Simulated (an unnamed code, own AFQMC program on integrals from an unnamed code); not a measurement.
**AlGeF (singlet): AFQMC on the coupled-cluster ladder at scale of all distances = 1.748, cc-pVDZ**

How near does AFQMC come to the top of the ladder for AlGeF (singlet)?

Program: unnamed code, Gaussian basis, and an in-house AFQMC program on its integrals; all values are calculated. Level of theory: cc-pVDZ, frozen cores. These are calculated values, not measurements.

To be run: PBE (unrestricted); r2SCAN (unrestricted); PBE0 (unrestricted); B3LYP (unrestricted); wB97M-V (unrestricted); B2PLYP (unrestricted); CCSD(T) on RHF; CCSDT(Q) on RHF; Phaseless AFQMC, CISD trial on RHF; Phaseless AFQMC, single-determinant trial on RHF; UHF; CCSD(T) on UHF; CCSDT(Q) on UHF; Phaseless AFQMC, CISD trial on UHF; Phaseless AFQMC, single-determinant trial on UHF.

2 further runs of the same task are left out: 2 that didn't finish.

## 1. The geometry

The geometry derives from a PBE0/def2-TZVP stationary point (not a proven minimum). All distances are scaled together. No spin-orbit coupling is included. The filled d shell of Ge may be among the frozen orbitals whatever the setting's name suggests; the logs give the count.

3 atoms, charge 0, spin multiplicity 1.

Atoms are counted from 1 here; the program's logs count them from 0.

No contacts short enough for the rule that draws bonds.

## 2. PBE (unrestricted)

Contents of in.yaml:

```yaml
crystal:
  periodic: [false, false, false]
  atoms:
    - {symbol: Al, position_ang: [0.000000, 0.000000, 0.450634]}
    - {symbol: Ge, position_ang: [0.000000, 0.000000, -3.783546]}
    - {symbol: F, position_ang: [0.000000, 0.000000, 3.332912]}
basis:
  gaussian: {orbitals: cc-pVDZ}
magnetization: {spin_polarized: true, initial_magnetization: 0}
hamiltonian: {xc: {name: PBE}}
output: {orbitals: {seedname: orbitals}}
```

The run is started by

```bash
> dft run in.yaml --threads 1 --pin off --events-out ev --progress --plain --max-ram 1382MiB
```

Standard output:

```text
Functional definition: PBE
  name "PBE"
  cite "Perdew, Burke & Ernzerhof, Phys. Rev. Lett. 77, 3865 (1996) doi:10.1103/PhysRevLett.77.3865"
  parent pbe
  parameter kappa = 0.804
  parameter beta = 0.06672455060314922
  exchange = pbe_x(kappa = kappa, mu = beta*pi^2/3)
  correlation = pbe_c(beta = beta)
642 factors; integrals over basis functions are off by at most 1.1e-3 eV
mean field evaluation 1: about -65805.2473 eV, gradient 3.6e1 eV
mean field evaluation 2: about -65449.0792 eV, gradient 1.2e2 eV
mean field evaluation 4: about -65790.1907 eV, gradient 4.3e1 eV
mean field evaluation 8: about -65810.9447 eV, gradient 1.6e0 eV
mean field evaluation 16: about -65811.0903 eV, gradient 8.3e-1 eV
mean field evaluation 32: about -65811.7114 eV, gradient 1.1e-2 eV
mean field evaluation 64: about -65797.8672 eV, gradient 3.9e1 eV
mean field evaluation 96: about -65810.7831 eV, gradient 2.1e-4 eV
mean field evaluation 128: about -65811.7086 eV, gradient 1.1e-1 eV
mean field evaluation 160: about -65810.9720 eV, gradient 1.1e-2 eV
mean field evaluation 192: about -65811.7101 eV, gradient 7.0e-2 eV
mean field evaluation 224: about -65811.7103 eV, gradient 1.5e-3 eV
mean field evaluation 256: about -65811.7020 eV, gradient 3.3e-1 eV
mean field evaluation 288: about -65811.6765 eV, gradient 2.9e-1 eV
mean field -65811.71144384 eV, -2418.5357867808 hartree, gradient 9.0e-6 eV, S^2 1.001305; 16 other end points of the search recorded, 0 dependent functions left out
reference -65811.71147920 eV, -2418.5357880803 hartree; 27, 27 occupied and 32, 32 virtual orbitals, 642 factors
Total energy: -65811.71147920 eV, -2418.5357880803 hartree
```

Wall time 46 s (1 thread of Arm Neoverse V1, shared host).

From the report: ⟨S²⟩ of the determinant 1.001 (pure singlet: 0.00). The determinant is far from a pure spin state, so its energy mixes those of several spin states (harmless only where they are near-degenerate, as at dissociation).

## 3. r2SCAN (unrestricted)

in.yaml: that of step 2 with these lines changed.

```diff
@@ -9,3 +9,2 @@
 magnetization: {spin_polarized: true, initial_magnetization: 0}
-hamiltonian: {xc: {name: PBE}}
-output: {orbitals: {seedname: orbitals}}
+hamiltonian: {xc: {name: r2SCAN}}
```

Launched as before.

Standard output, shortened:

```text
Functional definition: r2SCAN
  name "r2SCAN"
  cite "Furness, Kaplan, Ning, Perdew & Sun, J. Phys. Chem. Lett. 11, 8208 (2020) doi:10.1021/acs.jpclett.0c02405"
  cite "Furness, Kaplan, Ning, Perdew & Sun, J. Phys. Chem. Lett. 11, 9248 (2020) doi:10.1021/acs.jpclett.0c03077"
  parent r2scan
[...]
642 factors; integrals over basis functions are off by at most 1.1e-3 eV
[...]
mean field -65823.93556054 eV, -2418.9850147840 hartree, gradient 2.5e-6 eV, S^2 1.017581; 22 other end points of the search recorded, 0 dependent functions left out
reference -65823.93557557 eV, -2418.9850153363 hartree; 27, 27 occupied and 32, 32 virtual orbitals, 642 factors
Total energy: -65823.93557557 eV, -2418.9850153363 hartree
```

It took 2.7 min on 1 thread of Arm Neoverse V1, shared host.

From the report: ⟨S²⟩ of the determinant 1.018 (pure singlet: 0.00). The determinant is far from a pure spin state, so its energy mixes those of several spin states (harmless only where they are near-degenerate, as at dissociation).

## 4. PBE0 (unrestricted)

in.yaml: that of step 3 with these lines changed.

```diff
@@ -9,2 +9,3 @@
 magnetization: {spin_polarized: true, initial_magnetization: 0}
-hamiltonian: {xc: {name: r2SCAN}}
+hamiltonian: {xc: {name: PBE0}}
+output: {orbitals: {seedname: orbitals}}
```

Launched as before.

Standard output, shortened:

```text
Functional definition: PBE0
  name "PBE0"
  cite "Adamo & Barone, J. Chem. Phys. 110, 6158 (1999) doi:10.1063/1.478522"
  cite "Perdew, Burke & Ernzerhof, Phys. Rev. Lett. 77, 3865 (1996) doi:10.1103/PhysRevLett.77.3865"
  parent pbe
[...]
642 factors; integrals over basis functions are off by at most 1.1e-3 eV
[...]
mean field -65813.35623032 eV, -2418.5962315694 hartree, gradient 3.5e-6 eV, S^2 1.016646; 12 other end points of the search recorded, 0 dependent functions left out
reference -65813.35625805 eV, -2418.5962325883 hartree; 27, 27 occupied and 32, 32 virtual orbitals, 642 factors
Total energy: -65813.35625805 eV, -2418.5962325883 hartree
```

Wall time 36 s (1 thread of Arm Neoverse V1, shared host).

From the report: ⟨S²⟩ of the determinant 1.017 (pure singlet: 0.00). The determinant is far from a pure spin state, so its energy mixes those of several spin states (harmless only where they are near-degenerate, as at dissociation).

## 5. B3LYP (unrestricted)

in.yaml: that of step 4 with these lines changed.

```diff
@@ -9,3 +9,2 @@
 magnetization: {spin_polarized: true, initial_magnetization: 0}
-hamiltonian: {xc: {name: PBE0}}
-output: {orbitals: {seedname: orbitals}}
+hamiltonian: {xc: {name: B3LYP}}
```

Same command.

Standard output, shortened:

```text
Functional definition: B3LYP
  name "B3LYP"
  cite "Stephens, Devlin, Chabalowski & Frisch, J. Phys. Chem. 98, 11623 (1994) doi:10.1021/j100096a001"
  cite "Becke, Phys. Rev. A 38, 3098 (1988) doi:10.1103/PhysRevA.38.3098"
  cite "Lee, Yang & Parr, Phys. Rev. B 37, 785 (1988) doi:10.1103/PhysRevB.37.785"
  cite "Vosko, Wilk & Nusair, Can. J. Phys. 58, 1200 (1980) doi:10.1139/p80-159"
[...]
642 factors; integrals over basis functions are off by at most 1.1e-3 eV
[...]
mean field -65828.28197189 eV, -2419.1447424547 hartree, gradient 3.8e-6 eV, S^2 1.010855; 16 other end points of the search recorded, 0 dependent functions left out
reference -65828.28219710 eV, -2419.1447507310 hartree; 27, 27 occupied and 32, 32 virtual orbitals, 642 factors
Total energy: -65828.28219710 eV, -2419.1447507310 hartree
```

It took 41 s on 1 thread of Arm Neoverse V1, shared host.

From the report: ⟨S²⟩ of the determinant 1.011 (pure singlet: 0.00). The determinant is far from a pure spin state, so its energy mixes those of several spin states (harmless only where they are near-degenerate, as at dissociation).

## 6. wB97M-V (unrestricted)

in.yaml: that of step 5 with these lines changed.

```diff
@@ -9,2 +9,3 @@
 magnetization: {spin_polarized: true, initial_magnetization: 0}
-hamiltonian: {xc: {name: B3LYP}}
+hamiltonian: {xc: {name: wB97M-V}}
+output: {orbitals: {seedname: orbitals}}
```

Launched as before.

Standard output, shortened:

```text
Functional definition: wB97M-V
  name "wB97M-V"
  cite "Mardirossian & Head-Gordon, J. Chem. Phys. 144, 214110 (2016) doi:10.1063/1.4952647"
  cite "Becke, J. Chem. Phys. 107, 8554 (1997) doi:10.1063/1.475007"
  cite "Vydrov & Van Voorhis, J. Chem. Phys. 133, 244103 (2010) doi:10.1063/1.3521275"
  # Of w^i u^j: cxij and so on, Table III.
[...]
  gx(w, u) = 1 - cx + cx01*u + cx10*w
  gss(w, u) = css00 + css04*u^4 + css10*w + css20*w^2 + css43*w^4*u^3
  gos(w, u) = cos00 + cos10*w + (cos20 + cos21*u)*w^2 + (cos60 + cos61*u)*w^6
[...]
      + integral(e_c_pw_mod_opposite_spin*gos(b97_w_opposite, b97_u_opposite)) + vv10(b, c)
642 factors; integrals over basis functions are off by at most 1.1e-3 eV
169 factors; integrals over basis functions are off by at most 2.4e-5 eV
[...]
mean field -65822.30230206 eV, -2418.9249936417 hartree, gradient 1.0e-6 eV, S^2 1.007551; 8 other end points of the search recorded, 0 dependent functions left out
reference -65822.30234455 eV, -2418.9249952033 hartree; 27, 27 occupied and 32, 32 virtual orbitals, 642 factors
Total energy: -65822.30234455 eV, -2418.9249952033 hartree
```

Wall time 1.9 min (1 thread of Arm Neoverse V1, shared host); peak memory 0.3 GiB.

From the report: ⟨S²⟩ of the determinant 1.008 (pure singlet: 0.00). The determinant is far from a pure spin state, so its energy mixes those of several spin states (harmless only where they are near-degenerate, as at dissociation).

## 7. B2PLYP (unrestricted)

in.yaml: that of step 6 with these lines changed.

```diff
@@ -9,3 +9,3 @@
 magnetization: {spin_polarized: true, initial_magnetization: 0}
-hamiltonian: {xc: {name: wB97M-V}}
-output: {orbitals: {seedname: orbitals}}
+hamiltonian: {xc: {name: B2PLYP}}
+correlation: {electrons: outside_noble_gas}
```

The command is unchanged.

Standard output, shortened:

```text
Functional definition: B2PLYP
  name "B2PLYP"
  cite "Grimme, J. Chem. Phys. 124, 034108 (2006) doi:10.1063/1.2148954"
  cite "Becke, Phys. Rev. A 38, 3098 (1988) doi:10.1103/PhysRevA.38.3098"
  cite "Lee, Yang & Parr, Phys. Rev. B 37, 785 (1988) doi:10.1103/PhysRevB.37.785"
[...]
642 factors; integrals over basis functions are off by at most 1.1e-3 eV
[...]
mean field -65807.31143546 eV, -2418.3740894553 hartree, gradient 2.5e-9 eV, S^2 1.025896; 10 other end points of the search recorded, 0 dependent functions left out
20 core orbitals not correlated: weight in the atoms' cores, before any rotation towards them, 1.000 or more for the frozen orbitals, at most 0.000 for the correlated occupied ones
reference -65807.31158103 eV, -2418.3740948052 hartree; 7, 7 occupied and 32, 32 virtual orbitals, 642 factors
second order -9.66062753 eV of doubles, -0.00000000 eV of singles
Total energy: -65809.91995047 eV, -2418.4699506138 hartree
```

Wall time 48 s (1 thread of Arm Neoverse V1, shared host).

From the report: ⟨S²⟩ of the determinant 1.026 (pure singlet: 0.00). The determinant is far from a pure spin state, so its energy mixes those of several spin states (harmless only where they are near-degenerate, as at dissociation).

## 8. CCSD(T) on RHF

in.yaml: that of step 7 with these lines changed.

```diff
@@ -8,4 +8,3 @@
   gaussian: {orbitals: cc-pVDZ}
-magnetization: {spin_polarized: true, initial_magnetization: 0}
-hamiltonian: {xc: {name: B2PLYP}}
-correlation: {electrons: outside_noble_gas}
+magnetization: {spin_polarized: false}
+correlation: {method: ccsd_t, electrons: outside_noble_gas, hamiltonian_folder: ham}
```

Launched as before.

Standard output, shortened:

```text
Functional definition: HF
  name "HF"
  cite "Fock, Z. Phys. 61, 126 (1930) doi:10.1007/BF01340294"
  parent pbe
[...]
642 factors; integrals over basis functions are off by at most 1.1e-3 eV
[...]
mean field -65756.50367744 eV, -2416.5069387871 hartree, gradient 6.1e-6 eV, S^2 0.000000; 10 other end points of the search recorded, 0 dependent functions left out; unrestricted orbitals would lower it
[...]
determinant -65756.50367744 eV, -2416.5069387871 hartree, with singles and doubles -65765.30805329 eV, -2416.8304936315 hartree
determinant -65756.30761059 eV, -2416.4997334631 hartree, with singles and doubles -65765.17008528 eV, -2416.8254234009 hartree
determinant -65756.50367744 eV, -2416.5069387871 hartree, with singles and doubles -65765.38107007 eV, -2416.8331769486 hartree
determinant -65756.30761059 eV, -2416.4997334631 hartree, with singles and doubles -65765.27734715 eV, -2416.8293652016 hartree
[...]
unrestricted determinant -65757.67785106 eV, -2416.5500888717 hartree, S^2 1.0288
20 core orbitals not correlated: weight in the atoms' cores, before any rotation towards them, 1.000 or more for the frozen orbitals, at most 0.000 for the correlated occupied ones
reference -65756.50367744 eV, -2416.5069387871 hartree; 7, 7 occupied and 32, 32 virtual orbitals, 642 factors
second order -7.78115530 eV of doubles, -0.00000000 eV of singles
cycle   1  -8.87739204 eV  change    5.8e-7 eV  update   4.2e-6
perturbative correction -0.24698677 eV, -0.0090765963 hartree
Total energy: -65765.62805625 eV, -2416.8422535235 hartree
```

It took 9 s on 1 thread of Arm Neoverse V1, shared host.

From the report: correlation -9.1244 eV; T1 0.038; largest double amplitude 0.27.

This run also writes the integrals to the folder ham.

## 9. CCSDT(Q) on RHF

in.yaml: that of step 8 with these lines changed.

```diff
@@ -9,2 +9,2 @@
 magnetization: {spin_polarized: false}
-correlation: {method: ccsd_t, electrons: outside_noble_gas, hamiltonian_folder: ham}
+correlation: {method: ccsdt_q, electrons: outside_noble_gas}
```

Same command.

Standard output, shortened:

```text
Functional definition: HF
  name "HF"
  cite "Fock, Z. Phys. 61, 126 (1930) doi:10.1007/BF01340294"
  parent pbe
[...]
1051 factors; integrals over basis functions are off by at most 2.0e-7 eV
[...]
mean field -65756.50370811 eV, -2416.5069399140 hartree, gradient 6.8e-6 eV, S^2 0.000000; 9 other end points of the search recorded, 0 dependent functions left out; unrestricted orbitals would lower it
[...]
determinant -65756.50370811 eV, -2416.5069399140 hartree, with singles and doubles -65765.30811216 eV, -2416.8304957950 hartree
determinant -65756.30764506 eV, -2416.4997347299 hartree, with singles and doubles -65765.17015088 eV, -2416.8254258115 hartree
determinant -65756.50370811 eV, -2416.5069399140 hartree, with singles and doubles -65765.38113027 eV, -2416.8331791610 hartree
determinant -65756.30764506 eV, -2416.4997347299 hartree, with singles and doubles -65765.27741244 eV, -2416.8293676009 hartree
unrestricted determinant -65757.67788441 eV, -2416.5500900970 hartree, S^2 1.0288
20 core orbitals not correlated: weight in the atoms' cores, before any rotation towards them, 1.000 or more for the frozen orbitals, at most 0.000 for the correlated occupied ones
reference -65756.50370811 eV, -2416.5069399140 hartree; 7, 7 occupied and 32, 32 virtual orbitals, 1051 factors
second order -7.78120583 eV of doubles, -0.00000000 eV of singles
cycle   1  -8.13791311 eV  change   -3.6e-1 eV  update   1.7e-1
[...]
cycle  58  -9.16156080 eV  change   -7.8e-9 eV  update   6.0e-7
perturbative correction -0.11971438 eV, -0.0043994224 hartree
Total energy: -65765.78498329 eV, -2416.8480204858 hartree
```

Run time: 32 s. Hardware: 1 thread of Arm Neoverse V1, shared host; peak memory 0.25 GiB.

From the report: correlation -9.2813 eV; T1 0.045; largest double amplitude 0.35.

## 10. Phaseless AFQMC, CISD trial on RHF

It reads the integrals that the CCSD(T) run on this determinant wrote.

The run is started by

```bash
> afqmc ham --method phaseless --trial cisd --walkers 60 --populations 1 --least-time 40 --time-step 0.005 --steps-per-block 50 --equilibration-blocks 40 --max-blocks 300 --target-error 0.0009 --factor-cut 1e-05 --seed 9910 --release-times 0.24,0.51,0.99,1.62,2.4 --release-step 0.03 --release-every 4 --taylor-order 6
```

Standard output:

```text
orbitals 39  electrons 7 7  factors 244 of 642
reference energy -2416.50693879 Eh
CCSD correlation -0.32623843 Eh in 27 cycles, weight of the determinant in the CISD state 0.7178
energy of the start -2416.833177 Eh
 block  time / (1/Eh)  mean weight  energy / Eh
     1     0.250  0.9958  -2416.827708
     2     0.500  0.9991  -2416.832052
     3     0.750  1.0041  -2416.828369
     4     1.000  1.0007  -2416.832408
     5     1.250  1.0006  -2416.831343
     6     1.500  1.0017  -2416.837380
     7     1.750  0.9958  -2416.833201
     8     2.000  0.9996  -2416.828752
     9     2.250  1.0021  -2416.840136
    10     2.500  1.0015  -2416.842335
    17     4.250  0.9994  -2416.836309
    25     6.250  0.9999  -2416.838002
    33     8.250  1.0039  -2416.837688
    41    10.250  1.0011  -2416.822448
    49    12.250  0.9962  -2416.844562
    57    14.250  1.0014  -2416.840390
    65    16.250  0.9973  -2416.829746
    73    18.250  1.0014  -2416.876296
    81    20.250  0.9976  -2416.829764
    89    22.250  1.0035  -2416.825667
    97    24.250  0.9999  -2416.851394
   105    26.250  1.0033  -2416.859498
   113    28.250  1.0030  -2416.824984
   121    30.250  1.0000  -2416.834067
   129    32.250  1.0026  -2416.828676
   137    34.250  1.0019  -2416.829372
   145    36.250  1.0010  -2416.834535
   153    38.250  1.0024  -2416.831076
   161    40.250  1.0001  -2416.857632
   169    42.250  0.9999  -2416.847736
   177    44.250  1.0013  -2416.859390
   185    46.250  0.9992  -2416.819585
   193    48.250  0.9975  -2416.847791
   201    50.250  1.0002  -2416.881305
   209    52.250  1.0015  -2416.856386
   217    54.250  1.0019  -2416.866457
   225    56.250  0.9971  -2416.835111
   233    58.250  0.9976  -2416.900022
   241    60.250  0.9946  -2416.867299
   249    62.250  1.0020  -2416.852894
   257    64.250  1.0014  -2416.829223
   265    66.250  0.9992  -2416.811431
   273    68.250  1.0025  -2416.850727
   281    70.250  1.0007  -2416.906597
   289    72.250  1.0027  -2416.814038
   297    74.250  1.0009  -2416.822401
   305    76.250  1.0011  -2416.892654
   313    78.250  1.0010  -2416.831086
   321    80.250  1.0012  -2416.899339
   329    82.250  0.9987  -2416.836741
   337    84.250  1.0013  -2416.829773
blocks merged  error / Eh  count
     1  0.001610  300
     2  0.001912  150
     4  0.002292  75
     8  0.002680  37
    16  0.002918  18
    32  0.003553  9
released: time / (1/Eh)  energy / Eh  error  mean overlap
  0.24  -2416.851454  0.003404  0.9878
  0.51  -2416.849834  0.004069  0.9781
  0.99  -2416.856475  0.009341  0.9592
  1.62  -2416.827395  0.024602  0.9806
  2.40  -2416.902277  0.095627  1.0300
energy -2416.847830 +/- 0.002918 Eh
```

Energy -65765.7798 ± 0.0794 eV. The run doesn't count as converged. Caveats: constraint bias not in the error; error above the target. The error still grows with block length (0.0729 to 0.0967 eV), so the bar may be too small.

## 11. Phaseless AFQMC, single-determinant trial on RHF

It reads the integrals that the CCSD(T) run on this determinant wrote.

The run is started by

```bash
> afqmc ham --method phaseless --trial hf --walkers 120 --populations 1 --least-time 40 --time-step 0.005 --steps-per-block 20 --equilibration-blocks 160 --max-blocks 600 --target-error 0.0027 --factor-cut 1e-05 --seed 4463 --taylor-order 6
```

Standard output:

```text
orbitals 39  electrons 7 7  factors 244 of 642
reference energy -2416.50693879 Eh
CCSD correlation -0.32623843 Eh in 27 cycles, weight of the determinant in the CISD state 0.7178
energy of the start -2416.506939 Eh
 block  time / (1/Eh)  mean weight  energy / Eh
     1     0.100  1.0022  -2416.601043
     2     0.200  1.0027  -2416.663973
     3     0.300  1.0009  -2416.696046
     4     0.400  1.0009  -2416.726973
     5     0.500  1.0003  -2416.727057
     6     0.600  1.0050  -2416.752454
     7     0.700  1.0009  -2416.771097
     8     0.800  1.0019  -2416.776584
     9     0.900  0.9993  -2416.775633
    10     1.000  1.0004  -2416.793164
    20     2.000  1.0022  -2416.796198
    39     3.900  0.9979  -2416.758776
    58     5.800  0.9987  -2416.859382
    77     7.700  0.9996  -2416.889403
    96     9.600  0.9998  -2416.807376
   115    11.500  1.0010  -2416.816989
   134    13.400  0.9999  -2416.887704
   153    15.300  1.0005  -2416.804326
   172    17.200  0.9975  -2416.909110
   191    19.100  0.9999  -2416.877403
   210    21.000  1.0002  -2416.803085
   229    22.900  1.0014  -2416.881890
   248    24.800  1.0010  -2416.842563
   267    26.700  1.0002  -2416.913899
   286    28.600  0.9979  -2416.813995
   305    30.500  0.9957  -2416.964043
   324    32.400  0.9999  -2416.825007
   343    34.300  1.0026  -2416.876476
   362    36.200  0.9976  -2416.857146
   381    38.100  0.9982  -2416.850291
   400    40.000  1.0035  -2416.972238
   419    41.900  0.9994  -2416.864703
   438    43.800  1.0009  -2416.907023
   457    45.700  1.0009  -2416.948823
   476    47.600  0.9984  -2416.834962
   495    49.500  1.0003  -2416.804185
   514    51.400  1.0003  -2416.867259
   533    53.300  1.0024  -2416.895039
   552    55.200  0.9971  -2416.875010
   571    57.100  0.9992  -2416.852225
   590    59.000  1.0002  -2416.910263
   609    60.900  1.0020  -2416.866893
   628    62.800  1.0013  -2416.921164
   647    64.700  0.9982  -2416.830047
   666    66.600  0.9995  -2416.825386
   685    68.500  0.9990  -2416.888759
   704    70.400  0.9979  -2416.904456
   723    72.300  1.0011  -2416.769948
   742    74.200  1.0001  -2416.800685
blocks merged  error / Eh  count
     1  0.001995  600
     2  0.002550  300
     4  0.003330  150
     8  0.004065  75
    16  0.004762  37
    32  0.005628  18
    64  0.006283  9
energy -2416.870847 +/- 0.005628 Eh
```

Energy -65766.4061 ± 0.1531 eV. Caveats: constraint bias not in the error; error above the target.

(Part 1 of 2 ends here.)
